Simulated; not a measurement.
# Ba2YOsO6 (Fm-3m): relaxation of the ions, by script

Aim: a relaxation of the ions, for Ba2YOsO6 (Fm-3m), run from a script.

Program: an electronic-structure code, driven from Python. Level of theory: DFT PBEsol, plane waves, PAW. These are calculated values, not measurements.

## Step 1: The structure

It takes space group Fm-3m (No. 225, cubic). Conventional cell: a = 8.467 Å, b = 8.467 Å, c = 8.467 Å, α = 90.00°, β = 90.00°, γ = 90.00°. Ba (site symmetry -43m) is surrounded by 12 O at 3.00 Å. Y (site symmetry m-3m) is surrounded by 6 O at 2.24 Å. Around Os (site symmetry m-3m) lie 6 O at 1.99 Å. O (site symmetry 4mm) is surrounded by 1 Os at 1.99 Å and 1 Y at 2.24 Å.

No structure file is read: the coordinates are typed or built in the script.

## Step 2: The script

Contents of run_relax.py:

```python
from pathlib import Path
import json

import dft
from ase import Atoms
from ase.data import atomic_numbers
from ase.neighborlist import neighbor_list
import matplotlib.pyplot as plt
import numpy as np
import spglib

atoms = Atoms(
    ["Ba", "Ba", "Y", "Os", "O", "O", "O", "O", "O", "O"],
    scaled_positions=[
        (0.75, 0.75, 0.75),
        (0.25, 0.25, 0.25),
        (0.5, 0.5, 0.5),
        (0.0, 0.0, 0.0),
        (0.765022, 0.765022, 0.234978),
        (0.234978, 0.765022, 0.234978),
        (0.765022, 0.234978, 0.234978),
        (0.234978, 0.234978, 0.765022),
        (0.765022, 0.234978, 0.765022),
        (0.234978, 0.765022, 0.765022),
    ],
    cell=[
        (0.0, 4.23369, 4.23369),
        (4.23369, 0.0, 4.23369),
        (4.23369, 4.23369, 0.0),
    ],
    pbc=True,
)
atoms.rattle(stdev=0.075, seed=35)
system = dft.Crystal.from_ase(atoms)

model = (
    system.calculation()
    .functional("pbesol")
    .pseudopotentials("paw")
    .basis(510)
    .kpoints(density=3.1)
    .occupations(dft.OccupationsMethod.FERMI_DIRAC, width=0.1)
    .relax()
    .density()
    .potential()
    .output_files(volumetric_format=["xsf", "npy"])
)
res = model.run(threads=1, backend="cpu", events_out="events.ndjson")
with open("events.ndjson") as stream:
    events = [json.loads(line) for line in stream]
steps = [e["data"] for e in events if e["event"] == "relax_step"]
summary = res.report
print("step   energy (eV)     max comp. (eV/A)  SCF")
for s in steps:
    print(f"{s['step']:4d} {s['lagrangian_ev']:15.5f} {s['allowed_force_max_ev_ang']:12.4f} {s['n_scf']:5d}")

first, last = steps[0], steps[-1]
symbols = [site.symbol for site in res.lattice.sites]
print(f"energy gained {first['lagrangian_ev'] - last['lagrangian_ev']:.4f} eV in {len(steps) - 1} steps")

fig, (top, bottom) = plt.subplots(2, 1, sharex=True, figsize=(4.5, 4))
top.plot([s["lagrangian_ev"] - last["lagrangian_ev"] for s in steps], "o-")
top.set_ylabel("E - E(final) (eV)")
bottom.semilogy([max(s["allowed_force_max_ev_ang"], 1e-6) for s in steps], "s-")
bottom.set(xlabel="step", ylabel="largest force (eV/A)")
fig.tight_layout()
fig.savefig("relax.png", dpi=100)

final = Atoms(symbols, positions=last["positions_ang"], cell=res.lattice.cell_ang, pbc=True)
i, j, d = neighbor_list("ijd", final, 4.5)
print("neighbours within 1.15 times the shortest distance of each atom (A)")
for atom in range(len(final)):
    near = [m for m in np.argsort(d) if i[m] == atom]
    shell = [m for m in near if d[m] < 1.15 * d[near[0]]]
    print(f"{symbols[atom]}{atom} ({len(shell)}):", ", ".join(f"{symbols[j[m]]} {d[m]:.3f}" for m in shell))

print("atom   start x y z (A)              end x y z (A)")
for symbol, a, b in zip(symbols, first["positions_ang"], last["positions_ang"]):
    print(f"{symbol:3s}", " ".join(f"{v:8.4f}" for v in a), "  ", " ".join(f"{v:8.4f}" for v in b))

fractions = [site.position_frac for site in res.lattice.sites]
numbers = [atomic_numbers[s] for s in symbols]
for tolerance in (1e-3, 1e-2, 1e-1):
    print(f"space group at {tolerance} A:", spglib.get_spacegroup((res.lattice.cell_ang, fractions, numbers), symprec=tolerance))

for key in ("converged", "n_iterations", "n_electrons", "n_kpoints", "n_pw", "n_symmetry_ops", "free_energy_ev", "fermi_energy_ev"):
    print(f"{key:18s} {summary[key]}")

folder = Path(res.write_results("volumes"))
print(sorted(path.name for path in folder.iterdir()))
head = (folder / "rho.xsf").read_text().split("BEGIN_BLOCK")[0]
print(head)
```

## Step 3: Running it

On the command line:

```console
$ python run_relax.py
```

The log of the run:

```text
step   energy (eV)     max comp. (eV/A)  SCF
   1    -30146.01239       2.8651     7
   2    -30146.47010       1.1931     7
   3    -30146.56716       0.0373     6
   4    -30146.56716       0.0374     6
   5    -30146.56782       0.0408     6
   6    -30146.56800       0.0011     6
   7    -30146.56800       0.0011     6
energy gained 0.5556 eV in 6 steps
neighbours within 1.15 times the shortest distance of each atom (A)
Ba0 (12): O 2.996, O 2.996, O 2.997, O 2.997, O 2.997, O 2.997, O 2.997, O 2.997, O 2.997, O 2.997, O 2.997, O 2.998
Ba1 (12): O 2.996, O 2.996, O 2.996, O 2.997, O 2.997, O 2.997, O 2.997, O 2.997, O 2.997, O 2.997, O 2.998, O 2.998
Y2 (6): O 2.257, O 2.257, O 2.257, O 2.257, O 2.257, O 2.257
Os3 (6): O 1.976, O 1.976, O 1.976, O 1.976, O 1.977, O 1.977
O4 (2): Os 1.976, Y 2.257
O5 (2): Os 1.976, Y 2.257
O6 (2): Os 1.976, Y 2.257
O7 (2): Os 1.976, Y 2.257
O8 (2): Os 1.977, Y 2.257
O9 (2): Os 1.977, Y 2.257
atom   start x y z (A)              end x y z (A)
Ba    6.2088   6.3195   6.2931      6.3431   6.3549   6.3281
Ba    2.0475   2.0102   2.1772      2.1094   2.1212   2.0946
Y     4.3199   4.3214   4.1735      4.2262   4.2381   4.2113
Os    0.0542   0.0040  -0.0886     -0.0075   0.0044  -0.0224
O     4.1830   4.2212   6.5128      4.2269   4.2385   6.4685
O     4.2587   1.9259   4.2388      4.2261   1.9809   4.2117
O     1.9910   4.3324   4.3210      1.9690   4.2382   4.2120
O     4.2082   4.2379   2.0066      4.2254   4.2377   1.9541
O     4.2055   6.5192   4.1309      4.2263   6.4953   4.2109
O     6.5514   4.2553   4.1139      6.4834   4.2380   4.2105
space group at 0.001 A: C2/m (12)
space group at 0.01 A: Fm-3m (225)
space group at 0.1 A: Fm-3m (225)
converged          True
n_iterations       6
n_electrons        83.0
n_kpoints          36
n_pw               3943
n_symmetry_ops     1
free_energy_ev     -30146.568000836287
fermi_energy_ev    11.333215885316703
['fields.json', 'rho.npy', 'rho.xsf', 'rho_z.tsv', 'v_es.npy', 'v_es.xsf', 'v_tot.npy', 'v_tot.xsf', 'v_z.tsv']
CRYSTAL
PRIMVEC
    0.000000    4.233690    4.233690
    4.233690    0.000000    4.233690
    4.233690    4.233690    0.000000
PRIMCOORD
   10    1
   56    6.343081    6.354878    6.328133
   56    2.109398    2.121215    2.094569
   39    4.226209    4.238083    4.211305
   76   -0.007502    0.004406   -0.022401
    8    4.226922    4.238477    6.468486
    8    4.226068    1.980900    4.211658
    8    1.968987    4.238156    4.212011
    8    4.225429    4.237686    1.954095
    8    4.226292    6.495274    4.210886
    8    6.483351    4.238019    4.210537
```

Run time: 1.8 min. Hardware: 1 thread of Intel Xeon 6975P-C (Granite Rapids), shared host; peak memory 0.88 GiB.

## Step 4: Size and end state of the run

The report of the run holds:

| item | value |
| --- | --- |
| SCF cycles in all | 44 |
| k-points solved | 36 |
| plane waves | 3943 |
| bands | 52 |
| valence electrons | 83 |
| free energy (eV) | -30146.56800 |
| Fermi level (eV) | 11.333 |

## Step 5: Path of the relaxation

Step by step:

```csv
step,E - E(step 1) (eV/cell),largest force component (eV/Å)
1,0.0000,2.8651
2,-0.4577,1.1931
3,-0.5548,0.0373
4,-0.5548,0.0374
5,-0.5554,0.0408
6,-0.5556,0.0011
7,-0.5556,0.0011
```

Step 1 is the start.

## Step 6: Real-space pictures

The maps below are laid out on this run's own conventional cell (a, b, c = 8.467, 8.467, 8.467 Å).

Density in a lattice plane of the grid's cell (edges 8.47 and 8.47 Å, at 0.000 of the third edge), which holds Y and Os and O. It is the smooth density of the valence electrons, not physical close to the nuclei.

Ten even steps from ' ' (0.03 e/Å³) to '@' (7.73 e/Å³):
```
%%**::  ..==++::    ..--==--..    ::++==..  ::**
::..                  ......                  ..
....                                          ..
##==..                ..::..                ..==
@@++..              ..++%%++..              ..++
--::                ..==##==..                ::
                      ..::..                    
..                    ......                    
==--..    ..==--..  ::**%%**::  ..--==..    ..--
====::    ==@@%%--..--@@@@@@--..--%%@@==    ::==
==--..    ::++==..  ::**%%**::  ..==++::    ..--
....                  ..::..                  ..
                      ......                    
::..                ..==##==..                ..
%%++..              ..++@@++..              ..++
##==..                ::--::                ..==
::..                                          ..
....                    ..                    ..
%%**::  ..--==..    ..--==--..    ..==--..  ::**
@@@@--..--%%@@==    ::======::    ==@@%%--..--@@
```
Columns run along the first of these edges and rows up along the second, over one cell in 24 and 20 even steps from the bottom left corner. Atoms in the plane (fractional): Y at (0.50, 1.00), Y at (1.00, 0.50), Os at (0.50, 0.50), Os at (1.00, 1.00), O at (0.50, 0.26), O at (1.00, 0.76), O at (0.23, 1.00), O at (0.73, 0.50), O at (0.50, 0.73), O at (1.00, 0.23), O at (0.27, 0.50), O at (0.77, 1.00).

## Step 7: Results

```
                    quantity                                value
                 free energy  -30146.5680 eV (-3014.6568 eV/atom)
     moves of the relaxation                                    4
               energy gained                        55.6 meV/atom
last largest force component                          0.0011 eV/Å
```

The relaxation took 4 moves; the largest shift is 0.152 Å, of atom 2 (Ba). The script had first distorted the structure, so the gain undoes that, in part or whole. Within 0.02 Å the atoms end in space group Fm-3m, from P1 at the start. What to keep in mind:
- The cell holds an odd number of electrons and is run without spin, so a magnetic state may lie lower.
- For a metal this k-point mesh is coarse: on a finer one energies can move by several to tens of meV an atom and pressures by half a GPa or more, differences at one mesh by less.
- An absolute Fermi energy rests on an arbitrary zero of the periodic potential and has no direct meaning.
- Energies along a relaxation are free energies. A last row that repeats the one before re-solves the same geometry more tightly.
- Spin-orbit coupling, which matters for elements this heavy, is left out.
- Densities and potentials on the grid are those of the valence electrons, and inside the cores they hang on the potentials used.
- The structure comes from a database of computed cells and needn't be a stable or known phase.
